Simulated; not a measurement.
**CH5O2Si radical: reading failed and doubtful runs**

Aim: try 3 inputs for CH5O2Si radical as typed, read how each ends, and find what has to change.

The runs use an electronic-structure code, Gaussian basis; the settings change from run to run.

### Step 1. The relaxed structure

The structure was relaxed beforehand with PBE0-D4 in a triple-zeta def2 set.

9 atoms, charge 0, spin multiplicity 2.

Atoms are counted from 1 here; the program's logs count them from 0.

Bond lengths: C1–Si2 1.833 Å, C1–H5 1.085 Å, C1–H6 1.086 Å, Si2–O3 1.645 Å, Si2–O4 1.645 Å, Si2–H7 1.484 Å, O3–H8 0.959 Å, O4–H9 0.958 Å. Angles: Si2–C1–H5 122.5°, Si2–C1–H6 122.4°, H5–C1–H6 115.0°, C1–Si2–O3 112.3°, C1–Si2–O4 104.6°, C1–Si2–H7 113.5°, O3–Si2–O4 113.1°, O3–Si2–H7 102.7°, O4–Si2–H7 110.8°, Si2–O3–H8 117.0°, Si2–O4–H9 117.1°.

### Step 2. Attempt 1

in.yaml

```yaml
crystal:
  periodic: [false, false, false]
  atoms:
    - {symbol: C, position_ang: [-0.774488, 0.196792, -1.144140]}
    - {symbol: Si, position_ang: [0.259493, 0.330083, 0.100111]}
    - {symbol: O, position_ang: [1.796750, -0.431941, -0.049780]}
    - {symbol: O, position_ang: [-0.565872, -0.536670, 1.494024]}
    - {symbol: H, position_ang: [-1.699231, -0.165974, -1.013512]}
    - {symbol: H, position_ang: [-0.557470, 0.606796, -2.116932]}
    - {symbol: H, position_ang: [0.482319, 1.582729, 0.671267]}
    - {symbol: H, position_ang: [1.673301, -1.269807, -0.413378]}
    - {symbol: H, position_ang: [-0.113254, -0.351847, 2.265050]}
basis:
  gaussian: {orbitals: ANO-RCC-VTZP}
total_charge: 1
hamiltonian: {xc: {name: PBEsol}}
scf: {lower_state_search: light}
multiplicity: 3
output: {forces: true}
```

On the command line:

```sh
dft run in.yaml --threads 4 --pin off --events-out ev --progress --plain --max-ram 10444MiB
```

What it wrote:

```text
Error: YAML parse error: error: line 18 column 1: unknown field `multiplicity`, expected one of crystal, accuracy, basis, kpoints, hamiltonian, magnetization, projection, total_charge, correlation, batch, efield, external_charges, scf, relax, neb, saddle, md, ramp, phonons, dielectric, real_time, elastic, magnetic_configurations, gw, evaluate, workflow, output, checkpoint, execution
  --> <input>:18:1
   |
16 | hamiltonian: {xc: {name: PBEsol}}
17 | scf: {lower_state_search: light}
18 | multiplicity: 3
   | ^ unknown field `multiplicity`, expected one of crystal, accuracy, basis, kpoints, hamiltonian, magnetization, projection, total_charge, correlation, batch, efield, external_charges, scf, relax, neb, saddle, md, ramp, phonons, dielectric, real_time, elastic, magnetic_configurations, gw, evaluate, workflow, output, checkpoint, execution
19 | output: {forces: true}
   |
```

Wall time 0.05 s (4 threads of AMD EPYC 7R43, shared host).

**Diagnosis.** The program refused the input. The input holds a key that doesn't belong there. Its coordinates are also moved off the relaxed structure (shortest distance 0.91 Å, against 0.96 Å), and have to be restored too. Fix: remove the key, or spell it as the input reference has it, and set charge and spin to those of the species named.

### Step 3. Attempt 2

in.yaml

```yaml
crystal:
  periodic: [false, false, false]
  atoms:
    - {symbol: C, position_ang: [-0.866974, 0.256122, -1.165744]}
    - {symbol: Si, position_ang: [0.239482, 0.271821, 0.295047]}
    - {symbol: O, position_ang: [1.696900, -0.424169, -0.018386]}
    - {symbol: O, position_ang: [-0.609566, -0.508074, 1.468263]}
    - {symbol: H, position_ang: [-1.899926, -0.072422, -1.111062]}
    - {symbol: H, position_ang: [-0.548505, 0.610492, -2.141424]}
    - {symbol: H, position_ang: [0.617381, 1.636953, 0.736083]}
    - {symbol: H, position_ang: [1.685648, -1.292000, -0.425974]}
    - {symbol: H, position_ang: [-0.225940, -0.525021, 2.346096]}
basis:
  gaussian: {orbitals: def2-SVP}
total_charge: -3
magnetization: {spin_polarized: true, initial_magnetization: 0}
hamiltonian: {xc: {name: PBE}}
accuracy: high
output: {forces: true}
```

Launched as before.

What it wrote, shortened:

```text
Functional definition: PBE
  name "PBE"
  cite "Perdew, Burke & Ernzerhof, Phys. Rev. Lett. 77, 3865 (1996) doi:10.1103/PhysRevLett.77.3865"
  parent pbe
[...]
1883 factors; integrals over basis functions are off by at most 3.8e-9 eV
[...]
mean field -13054.25821320 eV, -479.7351408412 hartree, gradient 1.6e-8 eV, S^2 0.863207; 8 other end points of the search recorded, 0 dependent functions left out
[...]
reference -13054.25821683 eV, -479.7351409743 hartree; 22, 22 occupied and 63, 63 virtual orbitals, 1883 factors
Total energy: -13054.25821683 eV, -479.7351409743 hartree
Atom 0 at    -0.866974     0.256122    -1.165744 Å, force     0.839497     0.445523     1.107070 eV/Å
Atom 1 at     0.239482     0.271821     0.295047 Å, force    -2.089683    -1.145044    -2.357311 eV/Å
Atom 2 at     1.696900    -0.424169    -0.018386 Å, force     2.461752     3.210187     1.474641 eV/Å
Atom 3 at    -0.609566    -0.508074     1.468263 Å, force    -2.642707    -0.483961    -1.961579 eV/Å
Atom 4 at    -1.899926    -0.072422    -1.111062 Å, force    -1.462160    -0.307142    -0.041677 eV/Å
Atom 5 at    -0.548505     0.610492    -2.141424 Å, force     0.277134     0.440854    -1.612529 eV/Å
Atom 6 at     0.617381     1.636953     0.736083 Å, force     0.749794     1.903590     0.733019 eV/Å
Atom 7 at     1.685648    -1.292000    -0.425974 Å, force     0.353856    -3.829506    -1.846185 eV/Å
Atom 8 at    -0.225940    -0.525021     2.346096 Å, force     1.512517    -0.234501     4.504552 eV/Å
Dipole moment:     0.161278     0.463908     0.081540 e Å
```

It took 7.5 s on 4 threads of AMD EPYC 7R43, shared host.

**Diagnosis.** It ended without an error, which proves nothing about the input. The charge is far from anything that the molecule holds. The typed spin has to follow the charge. It asks for charge -3; the species has 0. Its energy belongs to another ion. Cure: type the charge that the molecule really has.

### Step 4. Attempt 3

in.yaml

```yaml
crystal:
  periodic: [false, false, false]
  atoms:
    - {symbol: C, position_ang: [-0.866974, 0.256122, -1.165744]}
    - {symbol: Si, position_ang: [0.239482, 0.271821, 0.295047]}
    - {symbol: O, position_ang: [1.696900, -0.424169, -0.018386]}
    - {symbol: O, position_ang: [-0.609566, -0.508074, 1.468263]}
    - {symbol: H, position_ang: [-1.899926, -0.072422, -1.111062]}
    - {symbol: H, position_ang: [-0.548505, 0.610492, -2.141424]}
    - {symbol: H, position_ang: [0.617381, 1.636953, 0.736083]}
    - {symbol: H, position_ang: [1.685648, -1.292000, -0.425974]}
    - {symbol: H, position_ang: [-0.225940, -0.525021, 2.346096]}
basis:
  gaussian: {orbitals: "6-31++G**"}
magnetization: {spin_polarized: true, initial_magnetization: 5}
hamiltonian: {xc: {name: wB97}}
```

Same command.

What it wrote, shortened:

```text
Functional definition: wB97
  name "wB97"
  cite "Chai & Head-Gordon, J. Chem. Phys. 128, 084106 (2008) doi:10.1063/1.2834918"
  cite "Becke, J. Chem. Phys. 107, 8554 (1997) doi:10.1063/1.475007"
[...]
  # The coefficients of nought are those of the uniform gas.
[...]
      + integral(e_c_pw_opposite_spin*poly(b97_u_opposite, 1, cos1, cos2, cos3, cos4))
1049 factors; their error is unknown
402 factors; integrals over basis functions are off by at most 2.5e-5 eV
[...]
mean field -13073.14048151 eV, -480.4290514025 hartree, gradient 7.1e-6 eV, S^2 8.766427; 6 other end points of the search recorded, 0 dependent functions left out
reference -13073.14048217 eV, -480.4290514269 hartree; 23, 18 occupied and 87, 92 virtual orbitals, 1049 factors
Total energy: -13073.14048217 eV, -480.4290514269 hartree
```

Wall time 13 s (4 threads of AMD EPYC 7R43, shared host).

**Diagnosis.** It ended without an error, which proves nothing about the input. The spin is set far too high for this molecule. It asks for 5 unpaired electrons; the ground state has 1. Its energy belongs to an excited spin state, not the ground state. Fix: set initial_magnetization back to that of the ground state.

### Step 5. Summary

```tsv
attempt	level	ended	cause	time
1	PBEsol/ANO-RCC-VTZP	refused	the input holds a key that doesn't belong there	0.05 s
2	PBE/def2-SVP	converged	the charge is far from anything that the molecule holds	7.5 s
3	wB97/6-31++G**	converged	the spin is set far too high for this molecule	13 s
```

In words: 1 refused, 2 converged. A refusal costs next to no computing time. The dangerous case is the input that converges on a wrong geometry, charge, spin, basis or grid: often only a look at the input shows it.

A small anion of this charge may not be bound in the gas phase; the finite basis can hold electrons that would leave.
